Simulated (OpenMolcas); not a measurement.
**Rh³⁺ among point charges: CASSCF and CASPT2 levels and susceptibility**

How does a field of 6 point charges split the states of Rh³⁺, and what χT follows?

Method: state-averaged CASSCF and CASPT2, spin-orbit coupling by RASSI with atomic mean-field integrals. Code: OpenMolcas 26.06.

**1. The atom as given**

```
Species                           : Rh³⁺ (rhodium, Z = 45, 42 electrons)
Basis                             : ANO-RCC-VDZP [6s5p3d1f], 43 functions
Scalar Hamiltonian                : DKH2, point nucleus
Inactive shells                   : 1s 2s 2p 3s 3p 3d 4s 4p
Active space                      : 6 electrons in 5 orbitals (4d)
Some configurations of this space : 4d⁶
Orbitals                          : optimised for each spin and parity, averaged over all roots
```

Outer shells as boxes (Hund's rule):

4d6
```
4d [↑↓][↑ ][↑ ][↑ ][↑ ]
```

The ion sits among 6 point charges of -1.36 e arranged as an octahedron (Oh), 1.94 Å from the ion.

Each step is its own input file, run in one work folder so that later steps find the files of earlier ones. Labels, J, g values, rates, χT and fits are worked out afterwards by a script from the matrices that RASSI stores. The input lists half of the charges; inversion (Group=XYZ) makes the rest.

**2. GATEWAY and SEWARD: basis and integrals**

a.inp

```
&GATEWAY
Coord
1

Rh 0.0 0.0 0.0
Basis=ANO-RCC-VDZP
Group=XYZ
NoMove
AngMom=0.0 0.0 0.0
AMFI
XField
3 Angstrom 0
1.940000 0.000000 0.000000 -1.360000
0.000000 1.940000 0.000000 -1.360000
0.000000 0.000000 1.940000 -1.360000
&SEWARD
```

Started as:

```sh
$ OMP_NUM_THREADS=1 MOLCAS_MEM=1689 MOLCAS_PROJECT=a pymolcas a.inp > a.log
```

What it wrote:

```text
Basis set label: RH.ANO-RCC...6S5P3D1F.

      Electronic valence basis set:
      ------------------
      Associated Effective Charge  45.000000 au
      Associated Actual Charge     45.000000 au
      Nuclear Model: Point charge

      Shell  nPrim  nBasis  Cartesian Spherical Contaminant
         s      21       6        X
         p      18       5        X
         d      13       3                 X
         f       6       1                 X
                  Relativistic Douglas-Kroll-Hess integrals:
                    - DKH order of Hamiltonian: 2
                    - DKH order of Properties : 0
                  Atomic mean-field integrals
```

**3. CASSCF: quintets of even parity, 5 roots**

a.inp

```
&RASSCF
FileOrb=start.orb
Symmetry=1
Spin=5
nActEl=6 0 0
Inactive=9 9
Ras2=5 0
CIRoot=5 5 1
SDav=5
CIMx=300
Iter=120 100
PrWF=0.3
OrbListing=Nothing
MaxOrb=0
>>> COPY $Project.JobIph JOB001
```

Started as:

```sh
$ OMP_NUM_THREADS=1 MOLCAS_MEM=1689 MOLCAS_PROJECT=a pymolcas a.inp > a.log
```

start.orb holds the contracted functions of the basis, ordered by shell, or the orbitals of the step before.

What it wrote (excerpt; [...] marks lines left out):

```text
[...]
      Number of active orbitals                  5
[...]
      Spin quantum number                      2.0
[...]
      Active orbitals                            5   0
[...]
      Number of CSFs                             5
      Number of root(s) required                 5
[...]
      Convergence after  8 iterations
[...]
      Natural orbitals and occupation numbers for root  1
      sym 1:   1.000000   1.000000   1.000000   2.000000   1.000000
      Natural orbitals and occupation numbers for root  2
      sym 1:   1.000000   2.000000   1.000000   1.000000   1.000000
      Natural orbitals and occupation numbers for root  3
      sym 1:   2.000000   1.000000   1.000000   1.000000   1.000000
::    RASSCF root number  1 Total energy:  -4785.22696385
::    RASSCF root number  2 Total energy:  -4785.22696385
::    RASSCF root number  3 Total energy:  -4785.22696385
::    RASSCF root number  4 Total energy:  -4785.19173088
::    RASSCF root number  5 Total energy:  -4785.19173088
```

**4. Reference wave functions, triplets of even parity, 45 roots**

a.inp

```
&RASSCF
FileOrb=start.orb
Symmetry=1
Spin=3
nActEl=6 0 0
Inactive=9 9
Ras2=5 0
CIRoot=45 45 1
SDav=45
CIMx=300
Iter=120 100
PrWF=0.3
OrbListing=Nothing
MaxOrb=0
>>> COPY $Project.JobIph JOB002
```

Started as:

```sh
$ OMP_NUM_THREADS=1 MOLCAS_MEM=1689 MOLCAS_PROJECT=a pymolcas a.inp > a.log
```

What it wrote (excerpt; [...] marks lines left out):

```text
[...]
      Number of active orbitals                  5
[...]
      Spin quantum number                      1.0
[...]
      Active orbitals                            5   0
[...]
      Number of CSFs                            45
      Number of root(s) required                45
[...]
      Convergence after  7 iterations
[...]
      Natural orbitals and occupation numbers for root  1
      sym 1:   1.214573   1.750788   0.266359   1.923142   0.845139
      Natural orbitals and occupation numbers for root  2
      sym 1:   1.920634   1.890068   1.002931   1.075295   0.111072
      Natural orbitals and occupation numbers for root  3
      sym 1:   1.240602   1.724750   0.294417   1.923662   0.816569
::    RASSCF root number  1 Total energy:  -4785.16144758
::    RASSCF root number  2 Total energy:  -4785.16144758
::    RASSCF root number  3 Total energy:  -4785.16144758
[...]
::    RASSCF root number 27 Total energy:  -4785.08634624
::    RASSCF root number 28 Total energy:  -4785.07912683
::    RASSCF root number 29 Total energy:  -4785.07912683
::    RASSCF root number 30 Total energy:  -4785.07912683
```

**5. Reference wave functions, singlets of even parity, 50 roots**

a.inp

```
&RASSCF
FileOrb=start.orb
Symmetry=1
Spin=1
nActEl=6 0 0
Inactive=9 9
Ras2=5 0
CIRoot=50 50 1
SDav=50
CIMx=300
Iter=120 100
PrWF=0.3
OrbListing=Nothing
MaxOrb=0
>>> COPY $Project.JobIph JOB003
```

What it wrote (excerpt; [...] marks lines left out):

```text
[...]
      Number of active orbitals                  5
[...]
      Spin quantum number                      0.0
[...]
      Active orbitals                            5   0
[...]
      Number of CSFs                            50
      Number of root(s) required                50
[...]
      Convergence after  7 iterations
[...]
      Natural orbitals and occupation numbers for root  1
      sym 1:   0.082227   1.945182   0.082227   1.945182   1.945182
      Natural orbitals and occupation numbers for root  2
      sym 1:   1.654884   1.957126   0.370792   1.313550   0.703647
      Natural orbitals and occupation numbers for root  3
      sym 1:   0.336117   1.959474   0.738459   1.687942   1.278007
::    RASSCF root number  1 Total energy:  -4785.14612181
::    RASSCF root number  2 Total energy:  -4785.12211790
::    RASSCF root number  3 Total energy:  -4785.12211790
[...]
::    RASSCF root number 27 Total energy:  -4785.02632162
::    RASSCF root number 28 Total energy:  -4785.02632162
::    RASSCF root number 29 Total energy:  -4785.02332962
::    RASSCF root number 30 Total energy:  -4785.01453276
```

**6. RASSI: spin-orbit coupling between the states**

a.inp

```
&RASSI
NrOfJobIphs=3 5 45 50
1 2 3 4 5
1 2 3 4 5 6 7 8 9 10 11 12 13 14 15 16 17 18 19 20 21 22 23 24 25 26 27
28 29 30 31 32 33 34 35 36 37 38 39 40 41 42 43 44 45
1 2 3 4 5 6 7 8 9 10 11 12 13 14 15 16 17 18 19 20 21 22 23 24 25 26 27
28 29 30 31 32 33 34 35 36 37 38 39 40 41 42 43 44 45 46 47 48 49 50
IphNames
JOB001
JOB002
JOB003
EJob
SpinOrbit
DIPRint=1.0
SOCoupling=1000.0
Subsets=2
Property=9
'ANGMOM' 1 'ANGMOM' 2 'ANGMOM' 3 'MLTPL  1' 1 'MLTPL  1' 2 'MLTPL  1' 3
'AMFI' 1 'AMFI' 2 'AMFI' 3
SOProperty=3
'ANGMOM' 1 'ANGMOM' 2 'ANGMOM' 3
```

Started as:

```sh
$ OMP_NUM_THREADS=1 MOLCAS_MEM=1689 MOLCAS_PROJECT=a pymolcas a.inp > a.log
```

What it wrote:

```text
SPIN-FREE ENERGIES:
  (Shifted by EMIN (a.u.) =      -4785.2269638511)

 SF State       Relative EMIN(au)   Rel lowest level(eV)    D:o, cm**(-1)      L_eff

     1             0.0000000000        0.0000000000              0.0000         2.0
     2             0.0000000000        0.0000000000              0.0000         2.0
     3             0.0000000000        0.0000000000              0.0000         2.0
     4             0.0352329699        0.9587379513           7732.7431         2.0
     5             0.0352329699        0.9587379513           7732.7431         2.0
     6             0.0655162667        1.7827884398          14379.1585         4.0
     7             0.0655162667        1.7827884398          14379.1585         4.0
     8             0.0655162667        1.7827884398          14379.1585         4.0
     9             0.0788669244        2.1460783420          17309.2892         4.4
    10             0.0788669244        2.1460783420          17309.2892         4.4
    11             0.0788669244        2.1460783420          17309.2892         4.4
    51             0.0808420439        2.1998240815          17742.7778         4.8
    13             0.0912506144        2.4830557146          20027.1950         4.4
    14             0.0912506144        2.4830557146          20027.1950         4.4
    12             0.0912506144        2.4830557146          20027.1950         4.4
    16             0.1006830086        2.7397242358          22097.3662         4.2
    17             0.1006830086        2.7397242358          22097.3662         4.2
    15             0.1006830086        2.7397242358          22097.3662         4.2
    19             0.1023503832        2.7850958083          22463.3126         4.6
    18             0.1023503832        2.7850958083          22463.3126         4.6
    52             0.1048459534        2.8530037342          23011.0270         5.3
    53             0.1048459534        2.8530037342          23011.0270         5.3
    54             0.1048459534        2.8530037342          23011.0270         5.3
    20             0.1058195965        2.8794979121          23224.7169         2.9
    21             0.1058195965        2.8794979121          23224.7169         2.9
    22             0.1058195965        2.8794979121          23224.7169         2.9
    24             0.1215725617        3.3081579341          26682.0932         3.1
    25             0.1215725617        3.3081579341          26682.0932         3.1
    23             0.1215725617        3.3081579341          26682.0932         3.1
    26             0.1233777547        3.3572797368          27078.2872         3.0
    55             0.1267506315        3.4490603909          27818.5481         5.8
    56             0.1267506315        3.4490603909          27818.5481         5.8
    57             0.1267506315        3.4490603909          27818.5481         5.8
    27             0.1270915957        3.4583384987          27893.3811         4.2
    28             0.1270915957        3.4583384987          27893.3811         4.2
    29             0.1270915957        3.4583384987          27893.3811         4.2
    30             0.1302195865        3.5434554661          28579.8958         4.3
    31             0.1302195865        3.5434554661          28579.8958         4.3
    58             0.1373408841        3.7372358451          30142.8399         4.6
    59             0.1373408841        3.7372358451          30142.8399         4.6
Eigenvalues of complex Hamiltonian:
   -----------------------------------
  (Shifted by EMIN (a.u.) =      -4785.2269638511)

 SO State       Relative EMIN(au)   Rel lowest level(eV)    D:o, cm**(-1)     J-value

     1            -0.0064721094        0.0000000000              0.0000         2.9
     2            -0.0064721094        0.0000000000              0.0000         3.3
     3            -0.0064721094        0.0000000000              0.0000         2.9
     4            -0.0042273564        0.0610828417            492.6663         2.6
     5            -0.0042273564        0.0610828417            492.6663         3.0
     6            -0.0036323373        0.0772741365            623.2579         2.0
     7            -0.0036323373        0.0772741365            623.2579         3.1
     8            -0.0036323373        0.0772741365            623.2579         3.1
     9            -0.0011008399        0.1461596886           1178.8574         2.4
    10             0.0007891080        0.1975877926           1593.6530         1.9
    11             0.0007891080        0.1975877926           1593.6530         2.4
    12             0.0007891080        0.1975877926           1593.6530         1.9
    13             0.0015951468        0.2195212245           1770.5581         1.7
    14             0.0015951468        0.2195212245           1770.5581         2.0
    15             0.0015951468        0.2195212245           1770.5581         2.0
    16             0.0340941281        1.1038635590           8903.2600         2.4
    17             0.0341726376        1.1059999090           8920.4909         2.3
    18             0.0341726376        1.1059999090           8920.4909         2.3
    19             0.0341726376        1.1059999090           8920.4909         2.2
    20             0.0342552449        1.1082477701           8938.6211         2.0
    21             0.0342552449        1.1082477701           8938.6211         2.3
    22             0.0346140600        1.1180116260           9017.3719         1.5
    23             0.0346140600        1.1180116260           9017.3719         2.2
    24             0.0346140600        1.1180116260           9017.3719         2.2
    25             0.0349064266        1.1259673260           9081.5389         1.8
    26             0.0584399610        1.7663474192          14246.5527         3.4
    27             0.0605439663        1.8236003201          14708.3285         3.2
    28             0.0605439663        1.8236003201          14708.3285         3.9
    29             0.0618262429        1.8584928441          14989.7557         2.9
    30             0.0618262429        1.8584928441          14989.7557         3.7
    31             0.0618262429        1.8584928441          14989.7557         3.7
    32             0.0669270295        1.9972923189          16109.2490         3.3
    33             0.0669270295        1.9972923189          16109.2490         3.7
    34             0.0669270295        1.9972923189          16109.2490         3.7
    35             0.0739811843        2.1892456513          17657.4570         3.6
    36             0.0739811843        2.1892456513          17657.4570         3.5
    37             0.0739811843        2.1892456512          17657.4570         2.3
    38             0.0773233690        2.2801911287          18390.9817         3.1
    39             0.0773233690        2.2801911287          18390.9817         3.8
    40             0.0777903626        2.2928986711          18493.4750         4.4
    41             0.0779722693        2.2978486045          18533.3989         4.1
Weights of the five most important spin-orbit-free states for each spin-orbit state.

 SO State  Total energy (au)           Spin-free states, spin, and weights
 -------------------------------------------------------------------------------------------------------
    1        -0.006472       2 2.0  0.3938    3 2.0  0.3184    1 2.0  0.2690   26 1.0  0.0057    5 2.0  0.0054
    2        -0.006472       3 2.0  0.3444    1 2.0  0.3236    2 2.0  0.3131    4 2.0  0.0067   26 1.0  0.0057
    3        -0.006472       1 2.0  0.3885    3 2.0  0.3184    2 2.0  0.2742   26 1.0  0.0057    5 2.0  0.0050
    4        -0.004227       3 2.0  0.6379    1 2.0  0.1600    2 2.0  0.1597    5 2.0  0.0118    4 2.0  0.0118
    5        -0.004227       2 2.0  0.4787    1 2.0  0.4784    4 2.0  0.0118    5 2.0  0.0118    7 1.0  0.0032
    6        -0.003632       3 2.0  0.8482    1 2.0  0.0571    2 2.0  0.0570    5 2.0  0.0219    7 1.0  0.0023
    7        -0.003632       2 2.0  0.6736    1 2.0  0.2318    3 2.0  0.0568    4 2.0  0.0164    5 2.0  0.0055
    8        -0.003632       1 2.0  0.6733    2 2.0  0.2317    3 2.0  0.0573    4 2.0  0.0164    5 2.0  0.0055
    9        -0.001101       2 2.0  0.3069    1 2.0  0.3069    3 2.0  0.3069    4 2.0  0.0255    5 2.0  0.0255
   10         0.000789       3 2.0  0.4352    2 2.0  0.3208    1 2.0  0.2121    4 2.0  0.0119    6 1.0  0.0043
   11         0.000789       2 2.0  0.4353    1 2.0  0.4353    3 2.0  0.0977    5 2.0  0.0159    7 1.0  0.0049
   12         0.000789       3 2.0  0.4353    1 2.0  0.3208    2 2.0  0.2121    4 2.0  0.0119    6 1.0  0.0040
```

These steps took 20 s in all on 1 thread of Arm Neoverse V2, shared host.

Spin-free states, with their symmetry labels:

```
state  degeneracy  E (cm-1)  free-ion L (%)
  5T2           3         0         D (100)
   5E           2      7733         D (100)
  3T1           3     14379          H (55)
  3T2           3     17309          H (63)
  1A1           1     17743          G (50)
  3T1           3     20027          H (68)
  3T2           3     22097          G (72)
   3E           2     22463          H (61)
  1T1           3     23011          I (63)
  3T1           3     23225          P (51)
  3T2           3     26682          F (71)
  3A2           1     27078         F (100)
  1T2           3     27819          I (93)
  3T1           3     27893          H (48)
   3E           2     28580          G (58)
   1E           2     30143          G (71)
  3A1           1     30862         G (100)
  1A1           1     30938          I (51)
  1T2           3     32293          I (48)
  3T2           3     32446          D (78)
  1T1           3     33289          G (61)
  1A2           1     33475          I (93)
  3T1           3     33715          G (37)
   3E           2     36394          D (91)
```

With spin-orbit coupling:

| E (cm-1) | Degeneracy | Label | 2S+1 |
| --- | --- | --- | --- |
| 0.0 | 3 | T2 | 5 |
| 492.7 | 2 | E | 5 |
| 623.3 | 3 | T1 | 5 |
| 1179 | 1 | A1 | 5 |
| 1594 | 3 | T1 | 5 |
| 1771 | 3 | T2 | 5 |
| 8903 | 1 | A2 | 5 |
| 8920 | 3 | T2 | 5 |
| 8939 | 2 | E | 5 |
| 9017 | 3 | T1 | 5 |
| 9082 | 1 | A1 | 5 |
| 14247 | 1 | A1 | 3 |
| 14708 | 2 | E | 3 |
| 14990 | 3 | T2 | 3 |
| 16109 | 3 | T1 | 3 |
| 17657 | 3 | T1 | 3 |
| 18391 | 2 | E | 3 |
| 18493 | 1 | A2 | 3 |
| 18533 | 3 | T2 | 3 |
| 20535 | 2 | E | 3 |
| 20629 | 3 | T1 | 3 |
| 20905 | 1 | A1 | 1 |
| 20970 | 3 | T2 | 3 |
| 21736 | 1 | A1 | 3 |

The table of states holds 24 of 43 computed; the rest, higher up, is left out.

Powder χT (cm³ K/mol): 3.31 at 2 K, 3.33 at 5 K, 3.35 at 10 K, 3.39 at 20 K, 3.53 at 50 K, 3.75 at 100 K, 3.96 at 150 K, 4.13 at 200 K, 4.26 at 250 K, 4.35 at 300 K.

(Part 1 of 2 ends here.)
